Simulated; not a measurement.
# Bi: response to strain

Aim: deform Bi (equal xx and yy strain of +1 %) and compute stress, forces and field gradients with LAPW, PAW and all-electron datasets made for the crystal.

Computed with an electronic-structure code (DFT PBE, scalar-relativistic, unless a step's input says otherwise).

## Step 1: The system as given

The structure is monoclinic, space group C2/m (No. 12). The conventional cell has a = 6.673 Å, b = 6.111 Å, c = 3.300 Å, α = 90.00°, β = 110.41°, γ = 90.00°. Around Bi (site symmetry m) lie 6 Bi at 3.15 to 3.31 Å.

As a file:

```
CELL_PARAMETERS angstrom
3.33628 -3.05540 0.00000
3.33628 3.05540 0.00000
-1.15098 0.00000 3.09291
ATOMIC_POSITIONS crystal
Bi 0.25180 0.25180 0.14900
Bi 0.74820 0.74820 0.85100
```

Atoms are numbered in the order of the input: Bi1, Bi2.

## Step 2: After the deformation

Space group C2/m before, C2/m after.

## Step 3: LAPW, all electrons

input.yaml reads:

```yaml
crystal:
  lattice:
    - [3.3696428, -3.085954, 0.0]
    - [3.3696428, 3.085954, 0.0]
    - [-1.1624898, 0.0, 3.09291]
  atoms:
    - { symbol: Bi, position: [0.2518, 0.2518, 0.149] }
    - { symbol: Bi, position: [0.7482, 0.7482, 0.851] }
kpoints:
  mp_grid: { grid: [8, 8, 11] }
  band_path:
    path:
      - [0.0, 0.0, 0.0]
      - [-0.4892978552, 0.4892978552, 0.0]
      - [-0.5107021448, -0.4892978552, 0.0]
      - [-0.5, -0.5, 0.0]
      - [0.0, 0.0, 0.0]
      - [-0.5, -0.5, 0.5]
      - [-0.6824216468, -0.3175783532, 0.5]
      - [-0.3175783532, 0.3175783532, 0.5]
      - [0.0, 0.0, 0.5]
    npoints: 5
scf:
  occupations: { method: fermi_dirac, width: 0.05 }
hamiltonian:
  xc: pbe
  pseudopotentials: { kind: all_electron, lapw: { basis_error: 0.00025 } }
output:
  forces: true
  stress: true
  eigenvalues: true
```

The run is started by

```bash
dft run input.yaml --threads 1 --pin off --max-ram 3072MiB --backend cpu --events-out ev --progress --plain --runs-dir out
```

The program printed, shortened:

```text
LAPW: plane waves up to 7.694 Å⁻¹, error target 2.5e-4 eV per atom; small_component_spin mean_spin; Bi in spheres of 1.592 Å, 37 of its electrons in bands, Dirac shells []
[...]
Pseudopotentials: kind: all_electron
Pseudopotential: Bi, LAPW, valence charge 37, Koelling and Harmon's equation, gaussian nucleus
Functional definition: PBE
[...]
Crystal: 2 atoms, lattice volume = 64.324 Å³
Basis set: ecut = 225.54130878817625 eV, 489 PW (Γ), exchange–correlation at level 2
Bands: 45, of which v1, the nominal top of the filled ones, is band 37 counted from 1 (36 counted from 0)
Symmetry: 4 space group operations
Space group: C2/m (ITA 12), of the structure as read, at distance tolerance 4.0e-5 Å
k-points: 201 of 704
[...]
SCF iter   1: F=—  HF=-1171411.829708 eV  |F-HF|=—  |Δ(HF+E_count)|=         —  Δρ=6.76e-3  dr2=2.25e-2  ethr=3.02e-5  ⟨swp⟩=3.1  Hψ=57340  notcnv=0
[...]
SCF iter   7: F=-1171411.828053 eV  HF=-1171411.828053 eV  |F-HF|=8.15e-9  |Δ(HF+E_count)|=   9.13e-8  Δρ=2.49e-6  dr2=6.69e-9  ethr=5.36e-11  ⟨swp⟩=3.0  Hψ=27384  notcnv=0
[...]
NSCF: frozen V_eff on 41 k-points
SCF converged after 7 iterations
Free energy (F): -1171411.828053 eV
[...]
E sigma→0 (E₀):  -1171411.823645 eV
Entropy (-TS):   -0.008815 eV (-4.408 meV/atom)
Fermi energy:    15.075503 eV
[...]
--- Forces (eV/Å), atoms counted from 1 ---
  atom   1  Bi    -0.06581965    -0.00000000    -0.06747104
  atom   2  Bi     0.06581965     0.00000000     0.06747104
[...]
--- Stress (GPa, compression-positive) ---
        3.250794       0.000000      -0.389193
        0.000000       1.842348      -0.000000
       -0.389193      -0.000000       3.440830
  P = ⅓ Tr σ = 2.8447 GPa (28.447 kbar)
--- Band table (eV; the first three rows and the last of 201) ---
[...]
```

It took 64 s on 1 thread of Intel Xeon Platinum 8488C (Sapphire Rapids), shared host; peak memory 0.94 GiB.

In short: pressure 2.84 GPa; no gap; largest force 0.094 eV/Å.

## Step 4: PAW on the default files

input.yaml reads:

```yaml
crystal:
  lattice:
    - [3.3696428, -3.085954, 0.0]
    - [3.3696428, 3.085954, 0.0]
    - [-1.1624898, 0.0, 3.09291]
  atoms:
    - { symbol: Bi, position: [0.2518, 0.2518, 0.149] }
    - { symbol: Bi, position: [0.7482, 0.7482, 0.851] }
kpoints:
  mp_grid: { grid: [8, 8, 11] }
scf:
  occupations: { method: fermi_dirac, width: 0.05 }
hamiltonian:
  xc: pbe
  pseudopotentials: { kind: paw }
output:
  forces: true
  stress: true
  eigenvalues: true
  efg: { contact_densities: true }
```

The run is started by

```bash
dft run input.yaml --threads 1 --pin off --max-ram 3072MiB --backend cpu --events-out ev --progress --plain --runs-dir out
```

The program printed, shortened:

```text
Bi: output.efg is read without spin–orbit coupling, which moves field gradients at and beside such atoms by some per cent and up to a factor of two; PAW files take it under magnetization.noncollinear and magnetization.spin_orbit
[...]
Pseudopotentials: kind: paw
Pseudopotential: Bi, paw, valence charge 15, recommended cutoff 420 eV (normal)
[... 1 set-up line as earlier in the session ...]
[...]
Crystal: 2 atoms, lattice volume = 64.324 Å³
Basis set: ecut = 420 eV, 1281 PW (Γ), exchange–correlation on 64×64×48 points (8 copies of the dense FFT grid, shifted against one another)
Bands: 19, of which v1, the nominal top of the filled ones, is band 15 counted from 1 (14 counted from 0)
[... 2 set-up lines as earlier in the session ...]
k-points: 201 of 704
[...]
  atom   1  Bi    -0.06600071    -0.00000000    -0.06773403
  atom   2  Bi     0.06600071     0.00000000     0.06773403
[...]
--- Stress (GPa, compression-positive) ---
        3.232375       0.000000      -0.390769
        0.000000       1.826642      -0.000000
       -0.390769      -0.000000       3.422397
  P = ⅓ Tr σ = 2.8271 GPa (28.271 kbar)
--- PAW observables at the nuclei: V_zz in 10²¹ V/m², potentials from the cell's mean, atoms counted from 1 ---
  atom   1  Bi V_zz =   -11.879077   η = 0.0575   by run symmetry: allowed
            electrostatic potential = -17832.412821 V   contact ρ = 17906397.310681 e/Å³
  atom   2  Bi V_zz =   -11.879077   η = 0.0575   by run symmetry: allowed
            electrostatic potential = -17832.412821 V   contact ρ = 17906397.310681 e/Å³
--- Band table (eV; the first three rows and the last of 201) ---
  k-point 0: bands = ["-11.9023", "-11.8603", "-11.8188", "-11.7916", "-11.6893", "-11.6546", "-11.6418", "-11.6355", "-11.5982", "-11.4974", "-2.3001", "2.0666", "7.9358", "8.1221", "13.8317", "14.5242", "14.9634", "15.3087", "15.7099"]
[...]
```

It took 10 s on 1 thread of Intel Xeon Platinum 8488C (Sapphire Rapids), shared host; peak memory 0.54 GiB.

In short: pressure 2.83 GPa; no gap; largest force 0.095 eV/Å; Vzz Bi1 -11.88 (η = 0.06) (10²¹ V/m²).

## Step 5: All-electron PAW on datasets made for the crystal

input.yaml: that of step 4 with these lines changed.

```diff
@@ -14,3 +14,3 @@
   xc: pbe
-  pseudopotentials: { kind: paw }
+  pseudopotentials: { kind: all_electron, datasets: crystal }
 output:
```

The run is started by

```bash
dft run input.yaml --threads 1 --pin off --max-ram 3072MiB --backend cpu --events-out ev --progress --plain --runs-dir out
```

The program printed, shortened:

```text
[...]
Bi: output.efg is read without spin–orbit coupling, which moves field gradients at and beside such atoms by some per cent and up to a factor of two; PAW files take it under magnetization.noncollinear and magnetization.spin_orbit
[...]
[... 1 set-up line as earlier in the session ...]
Pseudopotential: Bi, paw, valence charge 15, recommended cutoff 260 eV (normal), Koelling and Harmon's equation, gaussian nucleus
[... 1 set-up line as earlier in the session ...]
[...]
Crystal: 2 atoms, lattice volume = 64.324 Å³
Basis set: ecut = 260 eV, 611 PW (Γ), exchange–correlation on 50×50×36 points (8 copies of the dense FFT grid, shifted against one another)
Bands: 19, of which v1, the nominal top of the filled ones, is band 15 counted from 1 (14 counted from 0)
[... 2 set-up lines as earlier in the session ...]
k-points: 201 of 704
[...]
  atom   1  Bi    -0.06588265    -0.00000000    -0.06749395
  atom   2  Bi     0.06588265     0.00000000     0.06749395
[...]
--- Stress (GPa, compression-positive) ---
        3.250772       0.000000      -0.389072
        0.000000       1.842223      -0.000000
       -0.389072      -0.000000       3.441073
  P = ⅓ Tr σ = 2.8447 GPa (28.447 kbar)
--- PAW observables at the nuclei: V_zz in 10²¹ V/m², potentials from the cell's mean, atoms counted from 1 ---
  atom   1  Bi V_zz =   -11.921782   η = 0.0581   by run symmetry: allowed
            electrostatic potential = -17832.338430 V   contact ρ = 17893899.741554 e/Å³
  atom   2  Bi V_zz =   -11.921782   η = 0.0581   by run symmetry: allowed
            electrostatic potential = -17832.338430 V   contact ρ = 17893899.741554 e/Å³
--- Band table (eV; the first three rows and the last of 201) ---
  k-point 0: bands = ["-7.9198", "-7.8760", "-7.8345", "-7.8087", "-7.7045", "-7.6720", "-7.6570", "-7.6529", "-7.6154", "-7.5150", "1.6856", "6.0525", "11.9217", "12.1068", "17.8186", "18.5088", "18.9488"]
[...]
```

It took 17 s on 1 thread of Intel Xeon Platinum 8488C (Sapphire Rapids), shared host; peak memory 0.69 GiB.

In short: pressure 2.84 GPa; no gap; largest force 0.094 eV/Å; Vzz Bi1 -11.92 (η = 0.06) (10²¹ V/m²).

## Step 6: Side by side

Stress (GPa, compression positive):

```
          method    xx    yy    zz    yz     xz    xy
            LAPW  3.25  1.84  3.44  0.00  -0.39  0.00
             PAW  3.23  1.83  3.42  0.00  -0.39  0.00
crystal datasets  3.25  1.84  3.44  0.00  -0.39  0.00
```

Forces (eV/Å):

```
atom  LAPW x  LAPW y  LAPW z   PAW x  PAW y   PAW z  crystal datasets x  crystal datasets y  crystal datasets z
 Bi1  -0.066   0.000  -0.067  -0.066  0.000  -0.068              -0.066               0.000              -0.067
 Bi2   0.066   0.000   0.067   0.066  0.000   0.068               0.066               0.000               0.067
```

```
          method  pressure (GPa)  largest force (eV/Å)  Vzz Bi1 (10²¹ V/m²)  SCF cycles, all passes
            LAPW            2.84                 0.094                    –                       7
             PAW            2.83                 0.095               -11.88                       7
crystal datasets            2.84                 0.094               -11.92                       8
```

## Step 7: Outcome

| quantity | value |
| --- | --- |
| pressure | LAPW 2.84, PAW 2.83, crystal datasets 2.84 GPa |
| largest shear or deviatoric stress (LAPW) | 1.00 GPa |

In words: The largest part of the stress beyond the pressure is 1.00 GPa in size, in the yy component; the atoms are carried along and not relaxed. No run of the undeformed cell stands beside it, so the pressure holds what the given cell had before the change. PAW: stress within 0.02 GPa of LAPW, forces within 1 meV/Å. Crystal datasets: stress within 0.01 GPa of LAPW, forces within 1 meV/Å. Spin-orbit coupling is left out, though the cell holds Bi; in elements this heavy it can shift bands and gaps by tenths of an eV.
